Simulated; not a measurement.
# CH3Ge+ (triplet): trial inputs and their diagnosis

3 inputs are run for CH3Ge+ (triplet) as typed; the log has to tell whether the result can be used and what must change.

Program: an electronic-structure code, Gaussian basis. Level of theory: the settings change from run to run. These are calculated values, not measurements.

26 further runs of the same task are left out: 1 for a known fault of the program, 10 that didn't finish, 15 set aside as unsound or not needed.

### Step 1. The system

The geometry is a PBE0/def2-TZVP stationary point (not a proven minimum) of the parent state, kept for this charge and spin. No spin-orbit coupling is included. The filled d shell of Ge may be among the frozen orbitals whatever the setting's name suggests; the logs give the count.

5 atoms, charge 1, spin multiplicity 3.

Atoms are counted from 1 here; the program's logs count them from 0.

Bond lengths: Ge1–C2 1.989 Å, C2–H3 1.100 Å, C2–H4 1.093 Å, C2–H5 1.093 Å. Angles: Ge1–C2–H3 104.9°, Ge1–C2–H4 113.6°, Ge1–C2–H5 113.6°, H3–C2–H4 107.2°, H3–C2–H5 107.2°, H4–C2–H5 109.9°.

As a file:

```xyz
5
charge 1, multiplicity 3
Ge    0.00005    0.00000    0.35444
C     0.01026    0.00000   -1.63488
H    -1.05127   -0.00001   -1.92356
H     0.46273    0.89453   -2.06932
H     0.46275   -0.89452   -2.06932
```

### Step 2. Attempt 1

Contents of in.yaml:

```yaml
crystal:
  periodic: [false, false, false]
  atoms:
    - {symbol: Ge, position_ang: [0.000048, 0.000000, 0.354437]}
    - {symbol: C, position_ang: [0.010265, 0.000000, -1.634875]}
    - {symbol: H, position_ang: [-1.051269, -0.000009, -1.923563]}
    - {symbol: H, position_ang: [0.462733, 0.894528, -2.069318]}
    - {symbol: H, position_ang: [0.462748, -0.894520, -2.069318]}
basis:
  gaussian: {orbitals: cc-pVDZ}
total_charge: 1
magnetization: {spin_polarized: false, initial_magnetization: 2}
hamiltonian: {xc: pbe}
correlation: {active_space: {window: {electrons: 4, orbitals: 4}}}
```

Run with:

```console
dft run in.yaml --threads 1 --pin off --events-out ev --progress --plain --max-ram 2393MiB
```

Standard output:

```text
Error: invalid value for `correlation.active_space`: it starts from restricted Hartree–Fock orbitals; set hamiltonian.xc: hf without magnetization.spin_polarized
```

It took 0.03 s on 1 thread of Arm Neoverse V2, shared host.

Diagnosis: The run was refused. An active space is asked on a functional's orbitals. To mend it, start from Hartree-Fock.

### Step 3. Attempt 2

Contents of in.yaml:

```yaml
crystal:
  periodic: [false, false, false]
  atoms:
    - {symbol: Ge, position_ang: [0.000048, 0.000000, 0.354437]}
    - {symbol: C, position_ang: [0.010265, 0.000000, -1.634875]}
    - {symbol: H, position_ang: [-1.051269, -0.000009, -1.923563]}
    - {symbol: H, position_ang: [0.462733, 0.894528, -2.069318]}
    - {symbol: H, position_ang: [0.462748, -0.894520, -2.069318]}
basis:
  gaussian: {orbitals: STO-3G}
total_charge: 1
magnetization: {spin_polarized: false, initial_magnetization: 2}
correlation: {method: fic_mrcisd_q, electrons: outside_noble_gas, active_space: {window: {electrons: 4, orbitals: 4}, states: [{multiplicity: 3, irrep: Sigma, weights: [1]}]}}
scf: {omitted_lower_state_checks: [cluster_reference]}
```

The command is unchanged.

Standard output:

```text
Functional definition: HF
  name "HF"
  cite "Fock, Z. Phys. 61, 126 (1930) doi:10.1007/BF01340294"
  parent pbe
  exchange = exact_x
  correlation = 0
these checks for a lower state are left out or cut short: cluster_reference
the irreps are read with x along [0.000, -0.000, 1.000], y along [-1.000, -0.000, 0.000] and z along [0.000, -1.000, -0.000] of the geometry given
351 factors; integrals over basis functions are off by at most 3.5e-8 eV
mean field evaluation 1: about -56887.4751 eV, gradient 1.2e1 eV
mean field evaluation 2: about -56887.5121 eV, gradient 1.2e1 eV
mean field evaluation 4: about -56888.2791 eV, gradient 1.3e0 eV
mean field evaluation 8: about -56888.3309 eV, gradient 2.2e-2 eV
mean field evaluation 16: about -56888.2770 eV, gradient 3.7e-6 eV
mean field evaluation 32: about -56888.2772 eV, gradient 1.4e-2 eV
mean field -56888.33088702 eV, -2090.6075998025 hartree, gradient 8.0e-7 eV, S^2 2.000000; 6 other end points of the search recorded, 0 dependent functions left out
reference -56888.33088702 eV, -2090.6075998025 hartree; 21, 19 occupied and 5, 7 virtual orbitals, 351 factors
Error: the irrep Sigma is not accepted for these orbitals, which take A', A'', or 1 to 2
```

Run time: 0.27 s. Hardware: 1 thread of Arm Neoverse V2, shared host.

**Diagnosis.** The run stopped with an error. The symmetry label isn't in the molecule's group. Cure: name an irrep that the log lists.

### Step 4. Attempt 3

Contents of in.yaml:

```yaml
crystal:
  periodic: [false, false, false]
  atoms:
    - {symbol: Ge, position_ang: [0.000048, 0.000000, 0.354437]}
    - {symbol: C, position_ang: [0.010265, 0.000000, -1.634875]}
    - {symbol: H, position_ang: [-1.051269, -0.000009, -1.923563]}
    - {symbol: H, position_ang: [0.462733, 0.894528, -2.069318]}
    - {symbol: H, position_ang: [0.462748, -0.894520, -2.069318]}
basis:
  gaussian: {orbitals: cc-pVDZ}
total_charge: 1
correlation: {active_space: {window: {electrons: 4, orbitals: 4}}}
magnetization: {spin_polarized: true, initial_magnetization: 2}
```

Launched as before.

Standard output:

```text
Error: invalid value for `correlation.active_space`: it starts from restricted Hartree–Fock orbitals; set hamiltonian.xc: hf without magnetization.spin_polarized
```

It took 0.03 s on 1 thread of Arm Neoverse V2, shared host.

What is wrong: The run was refused. An active space is asked on unrestricted orbitals. Cure: drop spin_polarized: true.

### Step 5. How the runs ended

| attempt | level | ended | cause | time |
| --- | --- | --- | --- | --- |
| 1 | CASSCF(4,4)/cc-pVDZ | refused | an active space is asked on a functional's orbitals | 0.03 s |
| 2 | MRCISD+Q(4,4)/STO-3G | stopped by an error | the symmetry label isn't in the molecule's group | 0.27 s |
| 3 | CASSCF(4,4)/cc-pVDZ | refused | an active space is asked on unrestricted orbitals | 0.03 s |

2 refused, 1 stopped by an error.
